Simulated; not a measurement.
# Si2H5O2 radical: a spread of methods and bases, part 2 of 2

Gaussian basis; the settings change from run to run.

### 7 PBE0/cc-pVTZ-DK

Options: coordinates scaled by 1.25, density fitting with cc-pVTZ-jkfit.

in.yaml

```yaml
crystal:
  periodic: [false, false, false]
  atoms:
    - {symbol: O, position_ang: [-2.201306, 0.580372, 2.379543]}
    - {symbol: Si, position_ang: [-0.226034, 0.439775, 1.840179]}
    - {symbol: O, position_ang: [-0.055694, 0.143693, -0.175584]}
    - {symbol: Si, position_ang: [1.017715, -0.580157, -1.759886]}
    - {symbol: H, position_ang: [-2.922449, -0.346073, 2.139770]}
    - {symbol: H, position_ang: [0.493431, 2.101524, 2.287782]}
    - {symbol: H, position_ang: [2.203394, 0.714065, -2.362705]}
    - {symbol: H, position_ang: [1.968688, -2.093583, -1.253419]}
    - {symbol: H, position_ang: [-0.167123, -1.017618, -3.117182]}
basis:
  gaussian: {orbitals: cc-pVTZ-DK, fitting: {mean_field: cc-pVTZ-jkfit}}
magnetization: {spin_polarized: true, initial_magnetization: 1}
hamiltonian: {xc: {name: PBE0}}
```

Command:

```console
dft run in.yaml --threads 2 --pin off --events-out ev --progress --plain --max-ram 22528MiB --backend cpu
```

What it wrote:

```text
Functional definition: PBE0
  name "PBE0"
  cite "Adamo & Barone, J. Chem. Phys. 110, 6158 (1999) doi:10.1063/1.478522"
  cite "Perdew, Burke & Ernzerhof, Phys. Rev. Lett. 77, 3865 (1996) doi:10.1103/PhysRevLett.77.3865"
  parent pbe
  parameter a = 0.25
  parameter kappa = 0.804
  parameter beta = 0.06672455060314922
  exchange = (1 - a)*pbe_x(kappa = kappa, mu = beta*pi^2/3) + a*exact_x
  correlation = pbe_c(beta = beta)
550 factors; integrals over basis functions are off by at most 7.7e-1 eV
mean field evaluation 1: about -19940.2737 eV, gradient 5.5e1 eV
mean field evaluation 2: about -19788.1566 eV, gradient 1.6e2 eV
mean field evaluation 4: about -19951.4806 eV, gradient 6.9e0 eV
mean field evaluation 8: about -19951.7296 eV, gradient 1.4e-1 eV
mean field evaluation 16: about -19951.7306 eV, gradient 5.8e-4 eV
mean field -19951.73063989 eV, -733.2125772471 hartree, gradient 6.5e-5 eV, S^2 0.766193; 0 other end points of the search recorded, 0 dependent functions left out
reference -19951.73067663 eV, -733.2125785972 hartree; 25, 24 occupied and 173, 174 virtual orbitals, 550 factors
Total energy: -19951.73067663 eV, -733.2125785972 hartree
Relativity: scalar
```

It took 4 s on 2 threads of AMD EPYC 7R13, shared host; peak memory 0.42 GiB.

⟨S²⟩ 0.766.

### 8 revPBE/x2c-TZVPPall

This run has atoms shaken by 0.15 Å, a point charge of 1.00 e beside it, D4 dispersion.

in.yaml

```yaml
crystal:
  periodic: [false, false, false]
  atoms:
    - {symbol: O, position_ang: [-1.627912, 0.227922, 2.052890]}
    - {symbol: Si, position_ang: [-0.282664, 0.047781, 1.426857]}
    - {symbol: O, position_ang: [-0.022748, 0.207284, 0.166333]}
    - {symbol: Si, position_ang: [0.644080, -0.691107, -1.528283]}
    - {symbol: H, position_ang: [-2.370320, -0.197347, 1.786501]}
    - {symbol: H, position_ang: [0.460989, 1.826449, 1.857784]}
    - {symbol: H, position_ang: [1.585153, 0.780056, -1.974894]}
    - {symbol: H, position_ang: [1.517807, -1.268730, -0.568704]}
    - {symbol: H, position_ang: [-0.279360, -0.617065, -2.684204]}
basis:
  gaussian: {orbitals: x2c-TZVPPall, point_charges: [{charge: 1.00, position_ang: [5.621, 0.172, 0.332]}]}
magnetization: {spin_polarized: true, initial_magnetization: 1}
hamiltonian: {xc: {name: revPBE}, dispersion: d4}
output: {forces: true}
```

The command is unchanged.

What it wrote, shortened:

```text
Functional definition: revPBE
  name "revPBE"
  cite "Zhang & Yang, Phys. Rev. Lett. 80, 890 (1998) doi:10.1103/PhysRevLett.80.890"
  cite "Perdew, Burke & Ernzerhof, Phys. Rev. Lett. 77, 3865 (1996) doi:10.1103/PhysRevLett.77.3865"
[...]
1201 factors; their error is unknown
[...]
mean field -19958.58013695 eV, -733.4642916214 hartree, gradient 4.6e-5 eV, S^2 0.758662; 4 other end points of the search recorded, 0 dependent functions left out
[...]
reference -19958.58019089 eV, -733.4642936037 hartree; 25, 24 occupied and 191, 192 virtual orbitals, 1201 factors
Total energy: -19959.21956240 eV, -733.4877900732 hartree
Relativity: scalar
Atom 0 at    -1.627912     0.227922     2.052890 Å, force    -2.759457     2.311696     3.896797 eV/Å
Atom 1 at    -0.282664     0.047781     1.426857 Å, force     2.123271    -0.723868    24.957357 eV/Å
Atom 2 at    -0.022748     0.207284     0.166333 Å, force     5.377943     1.071084   -30.438457 eV/Å
Atom 3 at     0.644080    -0.691107    -1.528283 Å, force     0.418594     5.875424     1.447167 eV/Å
Atom 4 at    -2.370320    -0.197347     1.786501 Å, force    -4.074173    -2.031914    -1.062717 eV/Å
Atom 5 at     0.460989     1.826449     1.857784 Å, force    -0.467197    -1.847021     0.198666 eV/Å
Atom 6 at     1.585153     0.780056    -1.974894 Å, force    -0.954848    -2.029692     0.396750 eV/Å
Atom 7 at     1.517807    -1.268730    -0.568704 Å, force     0.932997    -1.896238     0.364301 eV/Å
Atom 8 at    -0.279360    -0.617065    -2.684204 Å, force    -0.519401    -0.789282     0.198626 eV/Å
Dipole moment:    -0.644952    -0.871556    -0.821568 e Å
```

Run time: 7.5 s. Hardware: 2 threads of AMD EPYC 7R13, shared host; peak memory 0.39 GiB.

Largest force 30.928 eV/Å, dipole 6.53 D, ⟨S²⟩ 0.759.

### 9 B2PLYP/pcseg-2

This run has charge +1, multiplicity 1, a grid of angular degree 23, the search for lower states set to light.

in.yaml

```yaml
crystal:
  periodic: [false, false, false]
  atoms:
    - {symbol: O, position_ang: [-1.761044, 0.464298, 1.903635]}
    - {symbol: Si, position_ang: [-0.180827, 0.351820, 1.472143]}
    - {symbol: O, position_ang: [-0.044555, 0.114955, -0.140467]}
    - {symbol: Si, position_ang: [0.814172, -0.464126, -1.407909]}
    - {symbol: H, position_ang: [-2.337959, -0.276858, 1.711816]}
    - {symbol: H, position_ang: [0.394745, 1.681220, 1.830226]}
    - {symbol: H, position_ang: [1.762715, 0.571252, -1.890164]}
    - {symbol: H, position_ang: [1.574951, -1.674866, -1.002735]}
    - {symbol: H, position_ang: [-0.133698, -0.814094, -2.493745]}
basis:
  gaussian: {orbitals: pcseg-2, final_grid: {core_spheres: 8, valence_spheres: 7, degree: 23}}
total_charge: 1
hamiltonian: {xc: {name: B2PLYP}}
scf: {lower_state_search: light}
output: {forces: true}
```

The command is unchanged.

What it wrote, shortened:

```text
Functional definition: B2PLYP
  name "B2PLYP"
  cite "Grimme, J. Chem. Phys. 124, 034108 (2006) doi:10.1063/1.2148954"
  cite "Becke, Phys. Rev. A 38, 3098 (1988) doi:10.1103/PhysRevA.38.3098"
  cite "Lee, Yang & Parr, Phys. Rev. B 37, 785 (1988) doi:10.1103/PhysRevB.37.785"
[...]
1191 factors; integrals over basis functions are off by at most 9.0e-4 eV
[...]
mean field -19911.92241792 eV, -731.7496520727 hartree, gradient 9.0e-6 eV, S^2 0.000000; 0 other end points of the search recorded, 0 dependent functions left out
12 core orbitals not correlated: weight in the atoms' cores, before any rotation towards them, 1.000 or more for the frozen orbitals, at most 0.000 for the correlated occupied ones
reference -19911.92263232 eV, -731.7496599520 hartree; 12, 12 occupied and 174, 174 virtual orbitals, 1191 factors
second order -22.94156131 eV of doubles, -0.00000000 eV of singles
[...]
Total energy: -19918.11685388 eV, -731.9772933955 hartree
Atom 0 at    -1.761044     0.464298     1.903635 Å, force     2.351598    -1.055460     0.396424 eV/Å
Atom 1 at    -0.180827     0.351820     1.472143 Å, force    -2.907573     2.926055    -3.269424 eV/Å
Atom 2 at    -0.044555     0.114955    -0.140467 Å, force    -0.341826    -0.137176     4.190967 eV/Å
Atom 3 at     0.814172    -0.464126    -1.407909 Å, force     1.470420    -1.031085    -2.792067 eV/Å
Atom 4 at    -2.337959    -0.276858     1.711816 Å, force    -0.666395    -0.139815    -0.099877 eV/Å
Atom 5 at     0.394745     1.681220     1.830226 Å, force     0.590847    -0.915883     0.600303 eV/Å
Atom 6 at     1.762715     0.571252    -1.890164 Å, force    -0.269770    -0.062610     0.350544 eV/Å
Atom 7 at     1.574951    -1.674866    -1.002735 Å, force    -0.261779     0.284237     0.212378 eV/Å
Atom 8 at    -0.133698    -0.814094    -2.493745 Å, force     0.034478     0.131737     0.410752 eV/Å
Dipole moment:     0.043105    -0.211570     0.825467 e Å
```

Wall time 9 s (2 threads of AMD EPYC 7R13, shared host); peak memory 0.65 GiB.

Largest force 5.264 eV/Å.

### 10 CAM-B3LYP/aug-cc-pVTZ

This run has D3(BJ) dispersion.

Changes to in.yaml since step 9:

```diff
@@ -13,6 +13,5 @@
 basis:
-  gaussian: {orbitals: pcseg-2, final_grid: {core_spheres: 8, valence_spheres: 7, degree: 23}}
-total_charge: 1
-hamiltonian: {xc: {name: B2PLYP}}
-scf: {lower_state_search: light}
+  gaussian: {orbitals: aug-cc-pVTZ}
+magnetization: {spin_polarized: true, initial_magnetization: 1}
+hamiltonian: {xc: {name: CAM-B3LYP}, dispersion: d3bj}
 output: {forces: true}
```

Command:

```console
dft run in.yaml --threads 2 --pin off --events-out ev --progress --plain --max-ram 22528MiB --backend cuda --devices 0, --max-vram 18GiB
```

What it wrote, shortened:

```text
Functional definition: CAM-B3LYP
  name "CAM-B3LYP"
  cite "Yanai, Tew & Handy, Chem. Phys. Lett. 393, 51 (2004) doi:10.1016/j.cplett.2004.06.011"
  cite "Iikura, Tsuneda, Yanai & Hirao, J. Chem. Phys. 115, 3540 (2001) doi:10.1063/1.1383587"
  cite "Becke, Phys. Rev. A 38, 3098 (1988) doi:10.1103/PhysRevA.38.3098"
  cite "Lee, Yang & Parr, Phys. Rev. B 37, 785 (1988) doi:10.1103/PhysRevB.37.785"
  cite "Vosko, Wilk & Nusair, Can. J. Phys. 58, 1200 (1980) doi:10.1139/p80-159"
[...]
  # Exact exchange under (alpha + beta erf(omega r))/r, Becke's under what is left of 1/r.
[...]
1450 factors; their error is unknown
514 factors; integrals over basis functions are off by at most 3.7e-5 eV
[...]
mean field -19934.28479930 eV, -732.5714544309 hartree, gradient 5.3e-5 eV, S^2 0.752332; 0 other end points of the search recorded, 0 dependent functions left out
[...]
Total energy: -19934.43565234 eV, -732.5769981779 hartree
Atom 0 at    -1.761044     0.464298     1.903635 Å, force    -0.179062    -0.058308     0.022683 eV/Å
Atom 1 at    -0.180827     0.351820     1.472143 Å, force     0.227676     0.141362     0.114706 eV/Å
Atom 2 at    -0.044555     0.114955    -0.140467 Å, force    -0.066959     0.023192     0.037604 eV/Å
Atom 3 at     0.814172    -0.464126    -1.407909 Å, force     0.130135    -0.102551    -0.270206 eV/Å
Atom 4 at    -2.337959    -0.276858     1.711816 Å, force    -0.054988     0.026069     0.019066 eV/Å
Atom 5 at     0.394745     1.681220     1.830226 Å, force    -0.015295    -0.065369    -0.010285 eV/Å
Atom 6 at     1.762715     0.571252    -1.890164 Å, force    -0.060555    -0.067062     0.035441 eV/Å
Atom 7 at     1.574951    -1.674866    -1.002735 Å, force    -0.051218     0.081036    -0.020897 eV/Å
Atom 8 at    -0.133698    -0.814094    -2.493745 Å, force     0.070267     0.021631     0.071888 eV/Å
Dipole moment:    -0.013603    -0.251138    -0.114794 e Å
```

Run time: 6.5 s. Hardware: 1 × H100 (card shared with other runs) with 2 threads of AMD EPYC 7R13, shared host; peak host memory 0.95 GiB.

Largest force 0.317 eV/Å, dipole 1.33 D, ⟨S²⟩ 0.752.

### 11 All runs side by side

| level | charge | multiplicity | geometry | functions | energy (eV) | time |
| --- | --- | --- | --- | --- | --- | --- |
| LC-wPBE/aug-cc-pVDZ | 0 | 2 | relaxed | 145 | -19925.147 | 29 s |
| SPW92/x2c-TZVPPall | 0 | 2 | relaxed | 216 | -19877.275 | 9.5 s |
| PBE0/x2c-TZVPPall | 0 | 2 | shaken | 216 | -19957.955 | 4.9 s |
| rPW86-PBE/def2-TZVPP | 0 | 4 | relaxed | 216 | -19952.326 | 46 s |
| r2SCAN50/x2c-TZVPPall | -1 | 1 | relaxed | 216 | -19966.185 | 7.5 s |
| PBE0/cc-pVTZ-DK | 0 | 2 | scaled | 198 | -19951.731 | 4 s |
| revPBE/x2c-TZVPPall | 0 | 2 | shaken, point charge | 216 | -19959.220 | 7.5 s |
| B2PLYP/pcseg-2 | 1 | 1 | relaxed | 198 | -19918.117 | 9 s |
| CAM-B3LYP/aug-cc-pVTZ | 0 | 2 | relaxed | 307 | -19934.436 | 6.5 s |

### 12 What came out

The summary covers parts 1 to 2.

| quantity | value |
| --- | --- |
| runs | 9 |
| quickest | PBE0/cc-pVTZ-DK, 4 s |
| slowest | rPW86-PBE/def2-TZVPP, 46 s |
| spread of total energies, same state and geometry | 57.2 eV |
| dipole, same state and geometry | 1.27 to 1.33 D |

What this shows: rPW86-PBE/def2-TZVPP took 11 times as long as PBE0/cc-pVTZ-DK. The jobs differ in tasks and options as well as level. The totals spread over 57 eV; they can't be compared across methods or bases. Some of these runs are scalar-relativistic and others not, which shifts the totals of all-electron atoms past neon by eV; core potentials, where a basis has them, take the core out of the total altogether. At the PBE0-D4/def2-TZVP geometry and in the same state, runs without warnings or point charges leave forces up to 0.66 eV/Å (SPW92/x2c-TZVPPall).
